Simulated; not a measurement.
# LaS (110): surface energy and levels, part 2 of 2

This session takes LaS and sets out to compute energy, relaxation and work function or band edges of the (110) face.

DFT LDA, scalar-relativistic, plane waves, PAW.

## (5) Relaxing the (110) slab

Contents of input.yaml:

```yaml
crystal:
  lattice:
    - [4.0785460586, 0.0, 0.0]
    - [0.0, 5.7679351509, 0.0]
    - [0.0, 0.0, 27.2356381759]
  atoms:
    - { symbol: La, position: [0.5, 0.5, 0.275374491] }
    - { symbol: S, position: [0.5, 0.0, 0.275374491] }
    - { symbol: La, position: [0.0, 0.0, 0.3502496607] }
    - { symbol: S, position: [0.0, 0.5, 0.3502496607] }
    - { symbol: La, position: [0.5, 0.5, 0.4251248303] }
    - { symbol: S, position: [0.5, 0.0, 0.4251248303] }
    - { symbol: La, position: [0.0, 0.0, 0.5] }
    - { symbol: S, position: [0.0, 0.5, 0.5] }
    - { symbol: La, position: [0.5, 0.5, 0.5748751697] }
    - { symbol: S, position: [0.5, 0.0, 0.5748751697] }
    - { symbol: La, position: [0.0, 0.0, 0.6497503393] }
    - { symbol: S, position: [0.0, 0.5, 0.6497503393] }
    - { symbol: La, position: [0.5, 0.5, 0.724625509] }
    - { symbol: S, position: [0.5, 0.0, 0.724625509] }
basis:
  ecutwfc: 420
kpoints:
  mp_grid: { grid: [9, 6, 1] }
hamiltonian:
  xc: lda
scf:
  occupations: { method: gaussian, width: 0.1 }
output:
  forces: true
  eigenvalues: true
relax:
  adjacent_minimum: "off"
  f_tol: 0.02
  max_steps: 60
efield:
  axis: 3
  dipole_correction: true
```

Command:

```
$ dft run input.yaml --threads 1 --pin off --max-ram 2560MiB --backend cpu --events-out ev --progress --plain --runs-dir out
```

Output:

```text
Warning: RAYON_NUM_THREADS=1 ignored (pool sized by the plan → 1); use --threads N
Engine: dft, x86_64-unknown-linux-gnu
Pseudopotentials: kind: paw
Pseudopotential: La, paw, valence charge 11, recommended cutoff 420 eV (normal), La.paw
Pseudopotential: S, paw, valence charge 6, recommended cutoff 420 eV (normal), S.paw
Functional definition: SPW92
  exchange = slater_x
  correlation = pw_c
Crystal: 14 atoms, lattice volume = 640.713 Å³
Basis set: ecut = 420 eV, 12553 PW (Γ)
Bands: 74, of which v1, the nominal top of the filled ones, is band 60 counted from 1 (59 counted from 0)
Symmetry: 4 space group operations
k-points: 20 of 54
Non-local potential: La, projectors of the file, l = 0: 3, l = 1: 2, l = 2: 2, l = 3: 3
Non-local potential: S, projectors of the file, l = 0: 2, l = 1: 2, l = 2: 2
PAW form: soft (Blöchl's): semilocal exchange-correlation on the pseudo side does not see the compensation charge
PAW frozen core: La, regenerated for the run's functional, and the local potential with it (the file was generated under x = pbe(κ = 0.804, μ = 0.2195149727645171), c = pbe(β = 0.06672455060314922))
PAW frozen core: S, regenerated for the run's functional, and the local potential with it (the file was generated under x = pbe(κ = 0.804, μ = 0.2195149727645171), c = pbe(β = 0.06672455060314922))
PAW one-centre angular grid: La, 590 points (default); XC on 64 Gauss nodes
PAW one-centre angular grid: S, 110 points (default); XC on 64 Gauss nodes
Initial density: superposition of atomic densities (neutral atoms: chi_scale 0, normalization atom), corrected by the library's trained network
Initial wavefunctions: pseudopotential atomic-orbital guess
Functional: x = slater, c = lda
SCF iter   1: F=—  HF=-48647.726777 eV  |F-HF|=—  |Δ(HF+E_count)|=         —  Δρ=4.06e-3  dr2=4.21e-1  ethr=1.77e-3  p=0.000 e·Å  D=1.69e-13 V/Å  ΔV_dip=-0.00 eV  dr2_dipole=2.98e-8  V_vac-E_F(+/−)=2.87/2.87 eV  ⟨swp⟩=8.8  Hψ=7988  notcnv=0
efield: sawtooth ramp at fractional position 0.9500 (placed from the atoms, in the widest stretch of the axis that holds none; the zero of the levels goes with the place), width 0.1000; the density the first Hamiltonian is built on has a dipole p = 0.000 e·Å; the dipole correction subtracts the counter field D = 1.69e-13 V/Å, which shifts the + side's vacuum level by -0.00 eV against the − side's; the planar-averaged density in the ramp window peaks in size at 1.1e-4 e/Å³
preconditioner: auto → LDOS  [metal: Δε(μ)=0.015 eV  Ē_g=10.930 eV  σ=0.100 eV  W_gap=0.08  n_scr=96 (ndim 8)  ℏωp=15.0 eV  f_vac=0.415  D(μ)=9.48/eV (n_scr^D=46)  β→1.0]
SCF iter   2: F=—  HF=-48647.694667 eV  |F-HF|=—  |Δ(HF+E_count)|=   3.21e-2  Δρ=2.07e-3  dr2=6.47e-2  ethr=3.54e-4  p=0.000 e·Å  D=1.43e-5 V/Å  ΔV_dip=-0.00 eV  dr2_dipole=1.06e-8  V_vac-E_F(+/−)=2.53/2.53 eV  ⟨swp⟩=4.0  Hψ=3168  notcnv=0  defer=118
SCF iter   3: F=—  HF=-48647.686815 eV  |F-HF|=—  |Δ(HF+E_count)|=   7.85e-3  Δρ=7.41e-4  dr2=2.19e-2  ethr=5.44e-5  p=0.000 e·Å  D=5.34e-6 V/Å  ΔV_dip=-0.00 eV  dr2_dipole=4.38e-10  V_vac-E_F(+/−)=2.58/2.58 eV  ⟨swp⟩=3.5  Hψ=2762  notcnv=0  defer=114
SCF iter   4: F=—  HF=-48647.684752 eV  |F-HF|=—  |Δ(HF+E_count)|=   2.06e-3  Δρ=2.73e-4  dr2=3.35e-3  ethr=1.84e-5  p=0.000 e·Å  D=4.48e-6 V/Å  ΔV_dip=-0.00 eV  dr2_dipole=5.09e-9  V_vac-E_F(+/−)=2.53/2.53 eV  ⟨swp⟩=2.0  Hψ=1641  notcnv=0  defer=108
SCF iter   5: F=—  HF=-48647.684816 eV  |F-HF|=—  |Δ(HF+E_count)|=   6.39e-5  Δρ=9.19e-5  dr2=2.74e-4  ethr=2.82e-6  p=0.000 e·Å  D=2.74e-6 V/Å  ΔV_dip=-0.00 eV  dr2_dipole=1.19e-9  V_vac-E_F(+/−)=2.49/2.49 eV  ⟨swp⟩=3.0  Hψ=2701  notcnv=0  defer=108
SCF iter   6: F=—  HF=-48647.684821 eV  |F-HF|=—  |Δ(HF+E_count)|=   4.65e-6  Δρ=3.44e-5  dr2=1.75e-5  ethr=2.30e-7  p=0.000 e·Å  D=1.27e-6 V/Å  ΔV_dip=-0.00 eV  dr2_dipole=1.29e-10  V_vac-E_F(+/−)=2.48/2.48 eV  ⟨swp⟩=2.4  Hψ=2379  notcnv=0  defer=108
SCF iter   7: F=-48647.684826 eV  HF=-48647.684826 eV  |F-HF|=3.22e-7  |Δ(HF+E_count)|=   4.71e-6  Δρ=1.25e-5  dr2=2.70e-6  ethr=8.40e-9  p=0.000 e·Å  D=5.30e-7 V/Å  ΔV_dip=-0.00 eV  dr2_dipole=1.45e-11  V_vac-E_F(+/−)=2.47/2.47 eV  ⟨swp⟩=18.6  Hψ=8940  notcnv=0
WARN: efield: at this solve's end the planar-averaged density reaches 2.28e-5 e/Å³ inside the ramp window [0.9133, 0.0867] (bound 1e-5 e/Å³); the window's nearer edge stands 5.14 Å from this solve's nearest atom along the axis. Its work functions, free energy, forces, stress, dipole, levels and responses can be off, and this figure does not tell by how much. A short vacuum, a low `basis.ecutwfc` or `basis.ecutrho_ratio` and negative occupations (`scf.occupations.method`) can put density there. See the manual's quickstart, § The vacuum guard
SCF 1 converged in 7 iterations: F = -48647.684826 eV  dr2 = 2.70e-6
relax step   1: F+E_penalty+E_count = -48647.68482593 eV  Δ(F+E_penalty+E_count) = +0.000e0 eV  max|allowed force component| = 9.531e-1 eV/Å  Δτ_max = 0.0000 Å  (7 SCF iters, dr2 threshold 1.00e-5 eV, accepted)
[... 13 lines left out ...]
relax step   2: F+E_penalty+E_count = -48647.88999558 eV  Δ(F+E_penalty+E_count) = -2.052e-1 eV  max|allowed force component| = 3.377e-1 eV/Å  Δτ_max = 0.1947 Å  (6 SCF iters, dr2 threshold 5.68e-5 eV, accepted)
[... 9 lines left out ...]
relax step   3: F+E_penalty+E_count = -48647.90632655 eV  Δ(F+E_penalty+E_count) = -1.633e-2 eV  max|allowed force component| = 8.118e-2 eV/Å  Δτ_max = 0.0620 Å  (6 SCF iters, dr2 threshold 7.13e-6 eV, accepted)
[... 9 lines left out ...]
relax step   4: F+E_penalty+E_count = -48647.90805420 eV  Δ(F+E_penalty+E_count) = -1.728e-3 eV  max|allowed force component| = 9.695e-3 eV/Å  Δτ_max = 0.0172 Å  (6 SCF iters, dr2 threshold 4.12e-7 eV, accepted)
[... 6 lines left out ...]
relax step   5: F+E_penalty+E_count = -48647.90805422 eV  Δ(F+E_penalty+E_count) = -1.848e-8 eV  max|allowed force component| = 9.592e-3 eV/Å  Δτ_max = 0.0000 Å  (2 SCF iters, accepted)
SCF converged after 2 iterations
Free energy (F): -48647.908054 eV
Harris-Foulkes:  -48647.908054 eV  (|F-HF|=1.77e-8)
Internal energy: -48647.871283 eV  (E = F + TS)
E sigma→0 (E₀):  -48647.889669 eV
Entropy (-TS):   -0.036771 eV (-2.627 meV/atom)
Fermi energy:    5.098052 eV
Dipole field:    D = 0.000000 V/Å  (p = 0.000000 e·Å, saw-weighted, corrected)
Work function:   Φ+ = 2.4877 eV   Φ− = 2.4877 eV
Levels:          The Fermi level and band energies are counted from a zero that moves with the ramp; work functions are not
--- Per-component energies (eV) ---
  E_band       = -914.107331
  E_kinetic    = 2117.627836
  E_local      = -60425.889183  (includes V_loc(G=0)·N_el)
  E_nonlocal   = 905.833460
  E_hartree    = 29331.586753
  E_xc         = -1653.668042
  E_vxc        = -1660.993516  (∫ρ·V_xc dr)
  E_paw        = -40694.634141  (= ΣΔE_a)
  E_vpaw       = -513.826871  (= ΣTr[D̂ρ^β])
  E_aug_tail   = 0.000010  (compensation charges beyond the density's cutoff)
  E_efield     = 0.000000  (sawtooth field / dipole correction)
  E_vefield    = 0.000000  (∫n·V_field dr)
  E_ewald      = 21767.940627
  E_core_change = 3.331397  (= ΣΔE_core)
  E_smearing   = -0.036771  (= −TS)
  E_closure    = 0.000000  (closes the sum)
  Σ components = -48647.908054   (vs F -48647.908054, Δ=0.00e0)
--- Forces (eV/Å), atoms counted from 1 ---
  atom   1  La     0.00000000     0.00000000     0.00959168
  atom   2  S      0.00000000     0.00000000    -0.00149213
  atom   3  La     0.00000000     0.00000000     0.00369642
  atom   4  S      0.00000000     0.00000000    -0.00291223
  atom   5  La     0.00000000     0.00000000    -0.00183211
  atom   6  S      0.00000000     0.00000000     0.00146104
  atom   7  La     0.00000000     0.00000000     0.00000001
  atom   8  S      0.00000000     0.00000000     0.00000008
  atom   9  La     0.00000000     0.00000000     0.00183190
  atom  10  S      0.00000000     0.00000000    -0.00146108
  atom  11  La     0.00000000     0.00000000    -0.00369615
  atom  12  S      0.00000000     0.00000000     0.00291233
  atom  13  La     0.00000000     0.00000000    -0.00959162
  atom  14  S      0.00000000     0.00000000     0.00149187
  max |Σ_I F_I| component: 1.26e-8 eV/Å
--- Band table (eV; the first three rows and the last of 20) ---
  k-point 0: bands = ["-28.2568", "-28.2568", "-27.7514", "-27.6323", "-27.6262", "-27.5689", "-27.5659", "-12.5276", "-12.4724", "-12.1342", "-12.1291", "-12.1248", "-11.8964", "-11.8882", "-11.8789", "-11.8783", "-11.6887", "-11.6536", "-11.6066", "-11.4785", "-11.4600", "-11.3281", "-11.2868", "-11.2762", "-11.2287", "-11.2049", "-11.1321", "-11.1235", "-8.5466", "-8.4101", "-8.1360", "-7.8936", "-7.6584", "-7.3381", "-7.2387", "-0.1356", "0.1389", "0.3209", "0.4596", "0.7236", "0.7755", "0.9302", "1.3286", "1.3461", "1.3841", "1.3976", "1.5263", "1.5763", "1.5787", "1.8484", "1.8582", "2.1913", "2.2800", "2.2836", "2.4470", "2.5755", "3.5132", "4.3543", "5.1975", "5.2148", "5.2473", "5.3282", "5.3499", "5.4130", "5.4763", "5.5103", "5.7388", "5.8233", "5.9401", "6.0805", "6.1343", "6.2926", "6.3014", "6.3600"]
[... 3 lines left out ...]
--- Relaxed structure (5 steps of the walk, 5 accepted, 0 SCFs on fresh bases) ---
  F+E_penalty+E_count = -48647.90805422 eV   max|allowed force component| = 9.592e-3 eV/Å
  atoms:
    - { symbol: La, position: [0.5, 0.49999999999999994, 0.282478473413017] }
    - { symbol: S, position: [0.5, 0.0, 0.2747790366260482] }
    - { symbol: La, position: [0.0, 0.0, 0.3492656866140934] }
    - { symbol: S, position: [0.0, 0.49999999999999994, 0.3504004106874602] }
    - { symbol: La, position: [0.5, 0.49999999999999994, 0.42416797662688155] }
    - { symbol: S, position: [0.5, 0.0, 0.42521178641574403] }
    - { symbol: La, position: [0.0, 0.0, 0.4999999998072987] }
    - { symbol: S, position: [0.0, 0.49999999999999994, 0.49999999956255603] }
    - { symbol: La, position: [0.5, 0.49999999999999994, 0.5758320239247194] }
    - { symbol: S, position: [0.5, 0.0, 0.5747882134674019] }
    - { symbol: La, position: [0.0, 0.0, 0.6507343127588732] }
    - { symbol: S, position: [0.0, 0.49999999999999994, 0.6495995889116997] }
    - { symbol: La, position: [0.5, 0.49999999999999994, 0.7175215263081868] }
    - { symbol: S, position: [0.5, 0.0, 0.7252209648760194] }
```

Run time: 21 min. Hardware: 1 thread of AMD EPYC (Zen 3), shared host; peak memory 1.1 GiB.

Relaxation path:

```csv
step,energy from step 1 (eV/cell),largest force component (eV/Å)
1,0.0000,0.9531
2,-0.2052,0.3377
3,-0.2215,0.0812
4,-0.2232,0.0097
5,-0.2232,0.0096
```

Step 1 is the start.

This gives work function 2.49 eV.

Plane-averaged electrostatic potential energy of an electron across the slab, counted from the Fermi level:

(z (Å), V (eV)): (1.70, 2.49), (2.27, 2.49), (2.55, 2.49), (3.12, 2.49), (3.69, 2.48), (4.26, 2.48), (4.54, 2.47), (5.11, 2.42), (5.67, 2.23), (5.96, 1.97), (6.53, 0.19), (7.09, -6.70), (7.66, -9.23), (7.94, -8.46), (8.51, -4.34), (9.08, -8.23), (9.36, -9.44), (9.93, -8.32), (10.50, -2.88), (11.06, -7.30), (11.35, -9.12), (11.92, -8.63), (12.48, -2.99), (12.77, -3.43), (13.33, -9.03), (13.90, -9.03), (14.47, -3.43), (14.75, -2.99), (15.32, -8.63), (15.89, -9.12), (16.17, -7.30), (16.74, -2.88), (17.31, -8.32), (17.87, -9.44), (18.16, -8.23), (18.72, -4.34), (19.29, -8.46), (19.58, -9.23), (20.14, -6.70), (20.71, 0.19), (21.28, 1.97), (21.56, 2.23), (22.13, 2.42), (22.70, 2.47), (22.98, 2.48), (23.55, 2.48), (24.11, 2.49), (24.68, 2.49), (24.97, 2.49), (25.53, 2.49)

## (6) What the (110) slab gives

γ = (E_slab − N E_bulk) / (2A); here N = 14 and A = 23.52 Å².

|  | as cut | relaxed |
| --- | --- | --- |
| surface energy, mean of both faces | 1.34 J/m² | 1.26 J/m² |
| work function | 2.47 eV | 2.49 eV |
| dipole along +c (e·Å/cell) | 0.000 | 0.000 |

How the layers moved (bottom to top):

```csv
plane,atoms,"spacing to the next, as cut (Å)",relaxed (Å),change (%),rumpling (Å)
1,LaS,2.039,1.939,-4.9,0.210
2,LaS,2.039,2.039,0.0,0.031
3,LaS,2.039,2.051,+0.6,0.028
4,LaS,2.039,2.051,+0.6,0.000
5,LaS,2.039,2.039,0.0,0.028
6,LaS,2.039,1.939,-4.9,0.031
7,LaS,,,,0.210
```

## (7) Results

This closing draws on all 2 parts.

```
                                  quantity      value
surface energy, (110), cut with LaS on top  1.26 J/m²
 work function, (110), cut with LaS on top    2.49 eV
```

On (110) the top spacing contracts by 4.9 %, and relaxation gains 0.078 J/m² a face. The top plane rumples by 0.21 Å. In some runs the vacuum holds more charge than the dipole correction wants, so vacuum levels can be off. Spin-orbit coupling is left out for La. Spin polarisation is off in the runs that give these values; a magnetic solution could lie lower.
